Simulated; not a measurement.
# C₇H₉N: a spread of methods and bases

How do the results and run time of C₇H₉N respond when the settings are drawn wide?

Computed with an electronic-structure code, Gaussian basis. Level: the settings change from run to run.

## Step 1: The molecule

An earlier PBE0-D4 in a triple-zeta def2 set relaxation fixed the geometry.

SMILES `Cc1ccc(C)nc1`, 17 atoms, charge 0, spin multiplicity 1.

Atoms are counted from 1 here; the program's logs count them from 0.

Bond lengths: C1–C2 1.496 Å, C1–H9 1.093 Å, C1–H10 1.093 Å, C1–H11 1.091 Å, C2–C3 1.389 Å, C2–C8 1.391 Å, C3–C4 1.382 Å, C3–H12 1.086 Å, C4–C5 1.392 Å, C4–H13 1.084 Å, C5–C6 1.496 Å, C5–N7 1.332 Å, C6–H14 1.092 Å, C6–H15 1.092 Å, C6–H16 1.091 Å, N7–C8 1.326 Å, C8–H17 1.089 Å. Angles: C2–C1–H9 111.3°, C2–C1–H10 111.3°, C2–C1–H11 111.1°, H9–C1–H10 107.3°, H9–C1–H11 107.8°, H10–C1–H11 107.8°, C1–C2–C3 122.3°, C1–C2–C8 121.5°, C3–C2–C8 116.2°, C2–C3–C4 119.7°, C2–C3–H12 120.1°, C4–C3–H12 120.1°, C3–C4–C5 119.4°, C3–C4–H13 120.6°, C5–C4–H13 120.0°, C4–C5–C6 121.8°, C4–C5–N7 121.4°, C6–C5–N7 116.8° and more.

## Step 2: r2SCAN50/6-31++G**

Set apart from the defaults: D4 dispersion, high accuracy.

Input file in.yaml:

```yaml
crystal:
  periodic: [false, false, false]
  atoms:
    - {symbol: C, position_ang: [1.625459, -2.298341, 0.146169]}
    - {symbol: C, position_ang: [0.749712, -1.087792, 0.076540]}
    - {symbol: C, position_ang: [1.195617, 0.120966, -0.443070]}
    - {symbol: C, position_ang: [0.341403, 1.206934, -0.483247]}
    - {symbol: C, position_ang: [-0.957448, 1.072397, -0.000542]}
    - {symbol: C, position_ang: [-1.927076, 2.210958, -0.017722]}
    - {symbol: N, position_ang: [-1.395533, -0.081193, 0.499857]}
    - {symbol: C, position_ang: [-0.564177, -1.113262, 0.531445]}
    - {symbol: H, position_ang: [1.958980, -2.605471, -0.848804]}
    - {symbol: H, position_ang: [2.520769, -2.107628, 0.743990]}
    - {symbol: H, position_ang: [1.096278, -3.140136, 0.595646]}
    - {symbol: H, position_ang: [2.211351, 0.212154, -0.816075]}
    - {symbol: H, position_ang: [0.674903, 2.156575, -0.885665]}
    - {symbol: H, position_ang: [-2.810344, 1.945595, -0.603354]}
    - {symbol: H, position_ang: [-2.270042, 2.429826, 0.996164]}
    - {symbol: H, position_ang: [-1.483691, 3.113074, -0.440696]}
    - {symbol: H, position_ang: [-0.966159, -2.034657, 0.949373]}
basis:
  gaussian: {orbitals: "6-31++G**"}
hamiltonian: {xc: {name: r2SCAN50}, dispersion: d4}
accuracy: high
output: {forces: true}
```

Started as:

```
$ dft run in.yaml --threads 2 --pin off --events-out ev --progress --plain --max-ram 31744MiB --backend cpu
```

The log of the run (excerpt; [...] marks lines left out):

```text
Functional definition: r2SCAN50
  name "r2SCAN50"
  cite "Bursch, Neugebauer, Ehlert & Grimme, J. Chem. Phys. 156, 134105 (2022) doi:10.1063/5.0086040"
  cite "Furness, Kaplan, Ning, Perdew & Sun, J. Phys. Chem. Lett. 11, 8208 (2020) doi:10.1021/acs.jpclett.0c02405"
  cite "Furness, Kaplan, Ning, Perdew & Sun, J. Phys. Chem. Lett. 11, 9248 (2020) doi:10.1021/acs.jpclett.0c03077"
  parent r2scan
[...]
4556 factors; integrals over basis functions are off by at most 1.1e-8 eV
[...]
mean field -8889.48318378 eV, -326.6824814958 hartree, gradient 5.1e-8 eV, S^2 0.000000; 0 other end points of the search recorded, 0 dependent functions left out
[...]
reference -8889.48318559 eV, -326.6824815623 hartree; 29, 29 occupied and 177, 177 virtual orbitals, 4556 factors
Total energy: -8889.62987989 eV, -326.6878724785 hartree
Atom 0 at     1.625459    -2.298341     0.146169 Å, force     0.118153    -0.117932    -0.005672 eV/Å
Atom 1 at     0.749712    -1.087792     0.076540 Å, force    -0.093107     0.092454     0.003779 eV/Å
Atom 2 at     1.195617     0.120966    -0.443070 Å, force     0.027614    -0.026208    -0.001856 eV/Å
Atom 3 at     0.341403     1.206934    -0.483247 Å, force    -0.003236     0.070530    -0.019935 eV/Å
Atom 4 at    -0.957448     1.072397    -0.000542 Å, force     0.017366    -0.225457     0.061803 eV/Å
Atom 5 at    -1.927076     2.210958    -0.017722 Å, force    -0.120439     0.065791     0.021076 eV/Å
Atom 6 at    -1.395533    -0.081193     0.499857 Å, force     0.312423     0.083064    -0.130883 eV/Å
Atom 7 at    -0.564177    -1.113262     0.531445 Å, force    -0.068523     0.032101     0.014334 eV/Å
Atom 8 at     1.958980    -2.605471    -0.848804 Å, force    -0.090904     0.068797     0.216687 eV/Å
Atom 9 at     2.520769    -2.107628     0.743990 Å, force    -0.209876    -0.036905    -0.119976 eV/Å
Atom 10 at     1.096278    -3.140136     0.595646 Å, force     0.114547     0.187790    -0.098757 eV/Å
Atom 11 at     2.211351     0.212154    -0.816075 Å, force    -0.228096    -0.022186     0.084139 eV/Å
Atom 12 at     0.674903     2.156575    -0.885665 Å, force    -0.082503    -0.219999     0.095116 eV/Å
Atom 13 at    -2.810344     1.945595    -0.603354 Å, force     0.211949     0.051010     0.122067 eV/Å
Atom 14 at    -2.270042     2.429826     0.996164 Å, force     0.094836    -0.053945    -0.224922 eV/Å
Atom 15 at    -1.483691     3.113074    -0.440696 Å, force    -0.088968    -0.204058     0.091765 eV/Å
Atom 16 at    -0.966159    -2.034657     0.949373 Å, force     0.088763     0.255154    -0.108765 eV/Å
Dipole moment:     0.428302     0.032025    -0.155867 e Å
```

Run time: 37 s. Hardware: 2 threads of AMD EPYC 7R13, shared host; peak memory 1.6 GiB.

Largest force 0.349 eV/Å, dipole 2.19 D.

## Step 3: rPW86-PBE/STO-3G

Options: finite nuclei, D4 dispersion.

Edit in.yaml of step 2 so:

```diff
@@ -21,5 +21,3 @@
 basis:
-  gaussian: {orbitals: "6-31++G**"}
-hamiltonian: {xc: {name: r2SCAN50}, dispersion: d4}
-accuracy: high
-output: {forces: true}
+  gaussian: {orbitals: STO-3G, nuclear_model: gaussian}
+hamiltonian: {xc: {name: rPW86-PBE}, dispersion: d4}
```

Same command.

The log of the run:

```text
Functional definition: rPW86-PBE
  name "rPW86-PBE"
  cite "Murray, Lee & Langreth, J. Chem. Theory Comput. 5, 2754 (2009) doi:10.1021/ct900365q"
  cite "Perdew, Burke & Ernzerhof, Phys. Rev. Lett. 77, 3865 (1996) doi:10.1103/PhysRevLett.77.3865"
  parent pbe
  exchange = rpw86_x
  correlation = pbe_c
694 factors; integrals over basis functions are off by at most 3.9e-5 eV
mean field evaluation 1: about -8804.7818 eV, gradient 1.7e1 eV
mean field evaluation 2: about -8802.4989 eV, gradient 3.3e1 eV
mean field evaluation 4: about -8805.5767 eV, gradient 2.0e0 eV
mean field evaluation 8: about -8805.3393 eV, gradient 7.9e-2 eV
mean field -8805.33927230 eV, -323.5902497836 hartree, gradient 5.9e-5 eV, S^2 0.000000; 0 other end points of the search recorded, 0 dependent functions left out
reference -8805.33936367 eV, -323.5902531414 hartree; 29, 29 occupied and 20, 20 virtual orbitals, 694 factors
Total energy: -8805.83468262 eV, -323.6084557770 hartree
```

It took 2.4 s on 2 threads of AMD EPYC 7R13, shared host.

## Step 4: B2PLYP/6-31G*

Options: multiplicity 3, the search for lower states set to full.

Edit in.yaml of step 3 so:

```diff
@@ -21,3 +21,6 @@
 basis:
-  gaussian: {orbitals: STO-3G, nuclear_model: gaussian}
-hamiltonian: {xc: {name: rPW86-PBE}, dispersion: d4}
+  gaussian: {orbitals: "6-31G*"}
+magnetization: {spin_polarized: true, initial_magnetization: 2}
+hamiltonian: {xc: {name: B2PLYP}}
+scf: {lower_state_search: full}
+output: {forces: true}
```

The command is unchanged.

The log of the run (excerpt; [...] marks lines left out):

```text
Functional definition: B2PLYP
  name "B2PLYP"
  cite "Grimme, J. Chem. Phys. 124, 034108 (2006) doi:10.1063/1.2148954"
  cite "Becke, Phys. Rev. A 38, 3098 (1988) doi:10.1103/PhysRevA.38.3098"
  cite "Lee, Yang & Parr, Phys. Rev. B 37, 785 (1988) doi:10.1103/PhysRevB.37.785"
[...]
1437 factors; integrals over basis functions are off by at most 1.1e-3 eV
[...]
mean field -8872.10565068 eV, -326.0438689332 hartree, gradient 4.7e-6 eV, S^2 2.099356; 14 other end points of the search recorded, 0 dependent functions left out
8 core orbitals not correlated: weight in the atoms' cores, before any rotation towards them, 1.000 or more for the frozen orbitals, at most 0.000 for the correlated occupied ones
reference -8872.10580061 eV, -326.0438744430 hartree; 22, 20 occupied and 108, 110 virtual orbitals, 1437 factors
second order -33.59022009 eV of doubles, -0.00000000 eV of singles
[...]
Atom 7 at    -0.564177    -1.113262     0.531445 Å, force    -2.281155     0.710478     0.562482 eV/Å
Atom 8 at     1.958980    -2.605471    -0.848804 Å, force     0.152512     0.054073    -0.199942 eV/Å
Atom 9 at     2.520769    -2.107628     0.743990 Å, force     0.223022     0.121388     0.011507 eV/Å
Atom 10 at     1.096278    -3.140136     0.595646 Å, force    -0.025260    -0.049446     0.021157 eV/Å
Atom 11 at     2.211351     0.212154    -0.816075 Å, force    -0.044468     0.008837     0.012553 eV/Å
Atom 12 at     0.674903     2.156575    -0.885665 Å, force     0.036199     0.029160    -0.021096 eV/Å
Atom 13 at    -2.810344     1.945595    -0.603354 Å, force    -0.232525    -0.070248    -0.027660 eV/Å
Atom 14 at    -2.270042     2.429826     0.996164 Å, force    -0.160216    -0.006588     0.183346 eV/Å
Atom 15 at    -1.483691     3.113074    -0.440696 Å, force     0.024472     0.047474    -0.023227 eV/Å
Atom 16 at    -0.966159    -2.034657     0.949373 Å, force    -0.017247    -0.046890     0.018985 eV/Å
Dipole moment:     0.393355    -0.111816    -0.100327 e Å
```

Run time: 69 s. Hardware: 2 threads of AMD EPYC 7R13, shared host; peak memory 0.91 GiB.

Largest force 6.045 eV/Å, dipole 2.02 D, ⟨S²⟩ 2.099.

## Step 5: RPBE/def2-TZVPD

Set apart from the defaults: atoms shaken by 0.03 Å, high accuracy.

Input file in.yaml:

```yaml
crystal:
  periodic: [false, false, false]
  atoms:
    - {symbol: C, position_ang: [1.663615, -2.280074, 0.169467]}
    - {symbol: C, position_ang: [0.752836, -1.082996, 0.080634]}
    - {symbol: C, position_ang: [1.168626, 0.087383, -0.446418]}
    - {symbol: C, position_ang: [0.365969, 1.151744, -0.447988]}
    - {symbol: C, position_ang: [-0.914438, 1.065764, 0.020978]}
    - {symbol: C, position_ang: [-1.861130, 2.161206, -0.076858]}
    - {symbol: N, position_ang: [-1.487307, -0.143382, 0.517694]}
    - {symbol: C, position_ang: [-0.584592, -1.107876, 0.530675]}
    - {symbol: H, position_ang: [1.934282, -2.585545, -0.849557]}
    - {symbol: H, position_ang: [2.554452, -2.126746, 0.733559]}
    - {symbol: H, position_ang: [1.137845, -3.132766, 0.670064]}
    - {symbol: H, position_ang: [2.244145, 0.211736, -0.824252]}
    - {symbol: H, position_ang: [0.694125, 2.169359, -0.848240]}
    - {symbol: H, position_ang: [-2.785262, 2.005144, -0.612518]}
    - {symbol: H, position_ang: [-2.337991, 2.400515, 1.005401]}
    - {symbol: H, position_ang: [-1.539676, 3.163820, -0.437398]}
    - {symbol: H, position_ang: [-0.946157, -2.054842, 0.936879]}
basis:
  gaussian: {orbitals: def2-TZVPD}
hamiltonian: {xc: {name: RPBE}}
accuracy: high
```

Started as:

```
$ dft run in.yaml --threads 2 --pin off --events-out ev --progress --plain --max-ram 31744MiB --backend cuda --devices 0, --max-vram 18GiB
```

The log of the run:

```text
Functional definition: RPBE
  name "RPBE"
  cite "Hammer, Hansen & Nørskov, Phys. Rev. B 59, 7413 (1999) doi:10.1103/PhysRevB.59.7413"
  cite "Perdew, Burke & Ernzerhof, Phys. Rev. Lett. 77, 3865 (1996) doi:10.1103/PhysRevLett.77.3865"
  parameter kappa = 0.804
  parameter beta = 0.06672455060314922
  exchange = rpbe_x(kappa = kappa, mu = beta*pi^2/3)
  correlation = pbe_c(beta = beta)
6270 factors; integrals over basis functions are off by at most 9.3e-9 eV
mean field evaluation 1: about -8879.2620 eV, gradient 9.0e1 eV
mean field evaluation 2: about -8845.8239 eV, gradient 1.4e2 eV
mean field evaluation 4: about -8898.5734 eV, gradient 1.3e1 eV
mean field evaluation 8: about -8898.9613 eV, gradient 6.7e-1 eV
mean field evaluation 16: about -8898.9582 eV, gradient 1.2e-3 eV
mean field -8898.95820071 eV, -327.0306819455 hartree, gradient 4.3e-8 eV, S^2 0.000000; 0 other end points of the search recorded, 0 dependent functions left out
reference -8898.95820649 eV, -327.0306821581 hartree; 29, 29 occupied and 348, 348 virtual orbitals, 6270 factors
Total energy: -8898.95820649 eV, -327.0306821581 hartree
```

Run time: 11 s. Hardware: 1 × H100 (card shared with other runs) with 2 threads of AMD EPYC 7R13, shared host; peak host memory 1.5 GiB.

## Step 6: B2PLYP/def2-TZVPD

This run has atoms shaken by 0.08 Å, a grid of angular degree 47.

Input file in.yaml:

```yaml
crystal:
  periodic: [false, false, false]
  atoms:
    - {symbol: C, position_ang: [1.616674, -2.307790, 0.070273]}
    - {symbol: C, position_ang: [0.796557, -1.101995, 0.312200]}
    - {symbol: C, position_ang: [1.218266, 0.076011, -0.535407]}
    - {symbol: C, position_ang: [0.446401, 1.221240, -0.490327]}
    - {symbol: C, position_ang: [-0.910853, 1.022935, -0.145704]}
    - {symbol: C, position_ang: [-2.040803, 2.089167, -0.038172]}
    - {symbol: N, position_ang: [-1.444363, 0.070545, 0.575255]}
    - {symbol: C, position_ang: [-0.535472, -0.959758, 0.715227]}
    - {symbol: H, position_ang: [2.035807, -2.611249, -0.722575]}
    - {symbol: H, position_ang: [2.529720, -1.990279, 0.897213]}
    - {symbol: H, position_ang: [0.954715, -3.017731, 0.503613]}
    - {symbol: H, position_ang: [2.228105, 0.209970, -0.805994]}
    - {symbol: H, position_ang: [0.648638, 2.129333, -1.033372]}
    - {symbol: H, position_ang: [-2.834383, 1.948578, -0.578895]}
    - {symbol: H, position_ang: [-2.126845, 2.430702, 1.017015]}
    - {symbol: H, position_ang: [-1.346653, 3.143931, -0.487436]}
    - {symbol: H, position_ang: [-0.893382, -2.043014, 0.871241]}
basis:
  gaussian: {orbitals: def2-TZVPD, final_grid: {core_spheres: 20, valence_spheres: 16, degree: 47}}
hamiltonian: {xc: {name: B2PLYP}}
output: {forces: true}
```

The command is unchanged.

The log of the run (excerpt; [...] marks lines left out):

```text
Functional definition: B2PLYP
  name "B2PLYP"
  cite "Grimme, J. Chem. Phys. 124, 034108 (2006) doi:10.1063/1.2148954"
  cite "Becke, Phys. Rev. A 38, 3098 (1988) doi:10.1103/PhysRevA.38.3098"
  cite "Lee, Yang & Parr, Phys. Rev. B 37, 785 (1988) doi:10.1103/PhysRevB.37.785"
[...]
2561 factors; integrals over basis functions are off by at most 1.1e-3 eV
[...]
mean field -8874.50528527 eV, -326.1320538780 hartree, gradient 5.4e-6 eV, S^2 0.000000; 0 other end points of the search recorded, 0 dependent functions left out
8 core orbitals not correlated: weight in the atoms' cores, before any rotation towards them, 1.000 or more for the frozen orbitals, at most 0.000 for the correlated occupied ones
reference -8874.50549973 eV, -326.1320617591 hartree; 21, 21 occupied and 348, 348 virtual orbitals, 2561 factors
second order -44.60323735 eV of doubles, -0.00000000 eV of singles
[...]
Atom 7 at    -0.535472    -0.959758     0.715227 Å, force    -0.231721    -4.320045    -0.099038 eV/Å
Atom 8 at     2.035807    -2.611249    -0.722575 Å, force     2.636650    -1.385524    -6.512916 eV/Å
Atom 9 at     2.529720    -1.990279     0.897213 Å, force    -1.963300    -1.854961    -2.095506 eV/Å
Atom 10 at     0.954715    -3.017731     0.503613 Å, force     0.324082    -1.761744     0.512948 eV/Å
Atom 11 at     2.228105     0.209970    -0.805994 Å, force     1.135948    -0.383740    -0.779261 eV/Å
Atom 12 at     0.648638     2.129333    -1.033372 Å, force     0.473218     0.135954     0.016711 eV/Å
Atom 13 at    -2.834383     1.948578    -0.578895 Å, force    -4.535175    -0.868424    -2.789821 eV/Å
Atom 14 at    -2.126845     2.430702     1.017015 Å, force    -0.531861    -0.777650    -0.813302 eV/Å
Atom 15 at    -1.346653     3.143931    -0.487436 Å, force    -2.618254    -2.444775     0.804243 eV/Å
Atom 16 at    -0.893382    -2.043014     0.871241 Å, force    -0.470843     1.867888     0.936103 eV/Å
Dipole moment:     0.437830    -0.084280    -0.223947 e Å
```

Wall time 12 s (1 × H100 (card shared with other runs) with 2 threads of AMD EPYC 7R13, shared host); peak host memory 2.5 GiB.

Largest force 11.299 eV/Å, dipole 2.40 D.

(Part 1 of 2 ends here.)
